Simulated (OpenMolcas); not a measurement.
# Co³⁺ among point charges: CASSCF and CASPT2 levels and susceptibility

How does a field of 3 point charges split the states of Co³⁺, and what χT follows?

Program: OpenMolcas 26.06. Level of theory: state-averaged CASSCF and CASPT2, spin-orbit coupling by RASSI with atomic mean-field integrals. These are calculated values, not measurements, unless marked.

## 1. The atom as given

```
Species                           : Co³⁺ (cobalt, Z = 27, 24 electrons)
Basis                             : ANO-RCC-VDZP [5s4p2d1f], 34 functions
Scalar Hamiltonian                : DKH2, point nucleus
Inactive shells                   : 1s 2s 2p 3s 3p
Active space                      : 6 electrons in 5 orbitals (3d)
Some configurations of this space : 3d6
Orbitals                          : optimised for each spin and parity, averaged over all roots
```

Outer shells as boxes (Hund's rule):

3d6
```
3d [↑↓][↑ ][↑ ][↑ ][↑ ]
```

The ion sits among 3 point charges of -2 e arranged as a planar triangle (D3h), 1.86 Å from the ion.

The work runs as a chain of OpenMolcas steps in one folder; each step below is one input file. Labels, J, g values, rates, χT and fits are worked out afterwards by a script from the matrices that RASSI stores.

## 2. GATEWAY and SEWARD: basis and integrals

Input file a.inp:

```
&GATEWAY
Coord
1

Co 0.0 0.0 0.0
Basis=ANO-RCC-VDZP
Group=NoSym
NoMove
AngMom=0.0 0.0 0.0
AMFI
XField
3 Angstrom 0
1.860000 0.000000 0.000000 -2.000000
-0.930000 1.610807 0.000000 -2.000000
-0.930000 -1.610807 0.000000 -2.000000
&SEWARD
```

Run with:

```bash
$ OMP_NUM_THREADS=1 MOLCAS_MEM=1689 MOLCAS_PROJECT=a pymolcas a.inp > a.log
```

What it wrote:

```text
Basis set label: CO.ANO-RCC...5S4P2D1F.

      Electronic valence basis set:
      ------------------
      Associated Effective Charge  27.000000 au
      Associated Actual Charge     27.000000 au
      Nuclear Model: Point charge

      Shell  nPrim  nBasis  Cartesian Spherical Contaminant
         s      21       5        X
         p      15       4        X
         d      10       2                 X
         f       6       1                 X
                  Relativistic Douglas-Kroll-Hess integrals:
                    - DKH order of Hamiltonian: 2
                    - DKH order of Properties : 0
                  Atomic mean-field integrals
```

## 3. CASSCF: quintets, 5 roots

Input file a.inp:

```
&RASSCF
FileOrb=start.orb
Symmetry=1
Spin=5
nActEl=6 0 0
Inactive=9
Ras2=5
CIRoot=5 5 1
SDav=5
CIMx=300
Iter=120 100
PrWF=0.3
OrbListing=Nothing
MaxOrb=0
>>> COPY $Project.JobIph JOB001
```

start.orb holds the contracted functions of the basis, ordered by shell, or the orbitals of the step before.

What it wrote, shortened:

```text
[...]
      Number of active orbitals                  5
[...]
      Spin quantum number                      2.0
[...]
      Active orbitals                            5
[...]
      Number of CSFs                             5
      Number of root(s) required                 5
[...]
      Convergence after  9 iterations
[...]
      Natural orbitals and occupation numbers for root  1
      sym 1:   1.000000   1.000000   2.000000   1.000000   1.000000
      Natural orbitals and occupation numbers for root  2
      sym 1:   1.000000   1.000000   1.000000   2.000000   1.000000
      Natural orbitals and occupation numbers for root  3
      sym 1:   1.000000   2.000000   1.000000   1.000000   1.000000
::    RASSCF root number  1 Total energy:  -1395.00006447
::    RASSCF root number  2 Total energy:  -1394.99057264
::    RASSCF root number  3 Total energy:  -1394.99057264
::    RASSCF root number  4 Total energy:  -1394.95140900
::    RASSCF root number  5 Total energy:  -1394.95140900
```

## 4. Reference wave functions, triplets, 45 roots

Input file a.inp:

```
&RASSCF
FileOrb=start.orb
Symmetry=1
Spin=3
nActEl=6 0 0
Inactive=9
Ras2=5
CIRoot=45 45 1
SDav=45
CIMx=300
Iter=120 100
PrWF=0.3
OrbListing=Nothing
MaxOrb=0
>>> COPY $Project.JobIph JOB002
```

Run with:

```bash
$ OMP_NUM_THREADS=1 MOLCAS_MEM=1689 MOLCAS_PROJECT=a pymolcas a.inp > a.log
```

What it wrote, shortened:

```text
[...]
      Number of active orbitals                  5
[...]
      Spin quantum number                      1.0
[...]
      Active orbitals                            5
[...]
      Number of CSFs                            45
      Number of root(s) required                45
[...]
      Convergence after  7 iterations
[...]
      Natural orbitals and occupation numbers for root  1
      sym 1:   0.895831   0.895831   1.679725   1.264307   1.264307
      Natural orbitals and occupation numbers for root  2
      sym 1:   0.896300   0.896300   1.680937   1.263232   1.263232
      Natural orbitals and occupation numbers for root  3
      sym 1:   1.032003   0.999966   1.935995   1.032003   1.000034
::    RASSCF root number  1 Total energy:  -1394.87545029
::    RASSCF root number  2 Total energy:  -1394.87544257
::    RASSCF root number  3 Total energy:  -1394.87406712
[...]
::    RASSCF root number 27 Total energy:  -1394.81905642
::    RASSCF root number 28 Total energy:  -1394.81904431
::    RASSCF root number 29 Total energy:  -1394.81534176
::    RASSCF root number 30 Total energy:  -1394.81534176
```

## 5. Reference wave functions, singlets, 50 roots

Input file a.inp:

```
&RASSCF
FileOrb=start.orb
Symmetry=1
Spin=1
nActEl=6 0 0
Inactive=9
Ras2=5
CIRoot=50 50 1
SDav=50
CIMx=300
Iter=120 100
PrWF=0.3
OrbListing=Nothing
MaxOrb=0
>>> COPY $Project.JobIph JOB003
```

Run with:

```bash
$ OMP_NUM_THREADS=1 MOLCAS_MEM=1689 MOLCAS_PROJECT=a pymolcas a.inp > a.log
```

What it wrote, shortened:

```text
[...]
      Number of active orbitals                  5
[...]
      Spin quantum number                      0.0
[...]
      Active orbitals                            5
[...]
      Number of CSFs                            50
      Number of root(s) required                50
[...]
      Convergence after  7 iterations
[...]
      Natural orbitals and occupation numbers for root  1
      sym 1:   1.000000   1.000002   1.999998   1.000002   1.000000
      Natural orbitals and occupation numbers for root  2
      sym 1:   1.000000   1.000000   2.000000   1.000000   1.000000
      Natural orbitals and occupation numbers for root  3
      sym 1:   0.997628   1.499994   1.000016   1.002370   1.499992
::    RASSCF root number  1 Total energy:  -1394.82563203
::    RASSCF root number  2 Total energy:  -1394.82563192
::    RASSCF root number  3 Total energy:  -1394.81669511
[...]
::    RASSCF root number 27 Total energy:  -1394.74566270
::    RASSCF root number 28 Total energy:  -1394.74401158
::    RASSCF root number 29 Total energy:  -1394.74400416
::    RASSCF root number 30 Total energy:  -1394.72039568
```

(Continued in part 2 of 2.)

Timing: of two timed runs behind this, the shorter needed 7.1 s of wall time and the longer 20 s, on one thread of Arm Neoverse V2. The hosts were shared with other jobs.
